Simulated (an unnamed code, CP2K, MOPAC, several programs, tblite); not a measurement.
Energy against volume for a 2-atom cell of PbS started from a crystallographic database, at fixed shape and fractional coordinates, computed by several methods (PBE and r2SCAN, where shown, with plane waves in the unnamed code); the cell shown is that of r2SCAN+rVV10. The symmetry is Fm-3m (No. 225, cubic); conventional cell a = 5.941 Å, 26.21 Å³ an atom. Pb has 6 S at 2.97 Å; S has 6 Pb at 2.97 Å. No spin polarisation and no zero-point or thermal motion. Energies count from each curve's lowest point; fits are third-order Birch-Murnaghan.

```cif
data_structure
_symmetry_space_group_name_H-M 'Fm-3m'
_symmetry_Int_Tables_number 225
_cell_length_a 5.9411
_cell_length_b 5.9411
_cell_length_c 5.9411
_cell_angle_alpha 90.000
_cell_angle_beta 90.000
_cell_angle_gamma 90.000
_cell_volume 209.70
loop_
_atom_site_label
_atom_site_type_symbol
_atom_site_symmetry_multiplicity
_atom_site_Wyckoff_symbol
_atom_site_fract_x
_atom_site_fract_y
_atom_site_fract_z
_atom_site_occupancy
Pb1 Pb 4 a 0.00000 0.00000 0.00000 1
S1 S 4 b 0.50000 0.00000 0.00000 1
```

light PBE (260 eV and a coarse mesh), on the shape of the cell shown:

| V (Å³/atom) | E (meV/atom) |
| --- | --- |
| 24.116 | 53.61 |
| 25.165 | 20.99 |
| 26.213 | 4.34 |
| 27.262 | 0.00 |
| 28.310 | 11.38 |
| 29.359 | 28.37 |

The points scatter about the fit by more than 0.3 meV an atom, since at so low a cutoff the number of plane waves jumps with the volume, so no fit is quoted.

PM7 (MOPAC), on the shape of the cell shown, as a cluster of 64 atoms at the zone centre:
```csv
V (Å³/atom),E (meV/atom)
23.068,340.91
24.640,164.60
26.213,55.04
27.786,0.00
29.359,39.20
```
The points scatter about the fit by more than 0.3 meV an atom, so no fit is quoted.

Problem. PBE/SZV (CP2K), on the shape of the cell shown, gives
```
V (Å³/atom)  E (meV/atom)
     23.068         37.84
     24.640          0.00
     26.213         16.33
     27.786         70.71
     29.359        151.71
```
What equilibrium volume and bulk modulus follow?

Solution. V₀ = 24.87 Å³ an atom and B₀ = 82 GPa.

PBE/DZVP (CP2K), on the shape of the cell shown:
```
V (Å³/atom)  E (meV/atom)
     23.068        122.47
     24.640         37.48
     26.213          0.91
     27.786          0.00
     29.359         25.38
```
V₀ = 27.03 Å³ an atom and B₀ = 53 GPa.

GFN1-xTB (tblite), on the shape of the cell shown, as a cluster of 64 atoms at the zone centre:
```tsv
V (Å³/atom)	E (meV/atom)
23.068	16.89
24.640	0.00
26.213	46.56
27.786	138.44
29.359	256.76
```
This method gives a far smaller gap than DFT in a full basis, or none.
The points scatter about the fit by more than 0.3 meV an atom, so no fit is quoted.

Spin-orbit coupling is left out; in compounds of Pb, Bi, Tl or Hg it can lower a gap by up to about 1 eV, split its edges or invert the bands.

Wall times, where recorded: PBE single point in the unnamed code (6 runs, 2 atoms), 0.34 to 0.43 s each on 2 threads. They ran on Arm Neoverse V1. The hosts were shared with other jobs. The unnamed code was a development build.
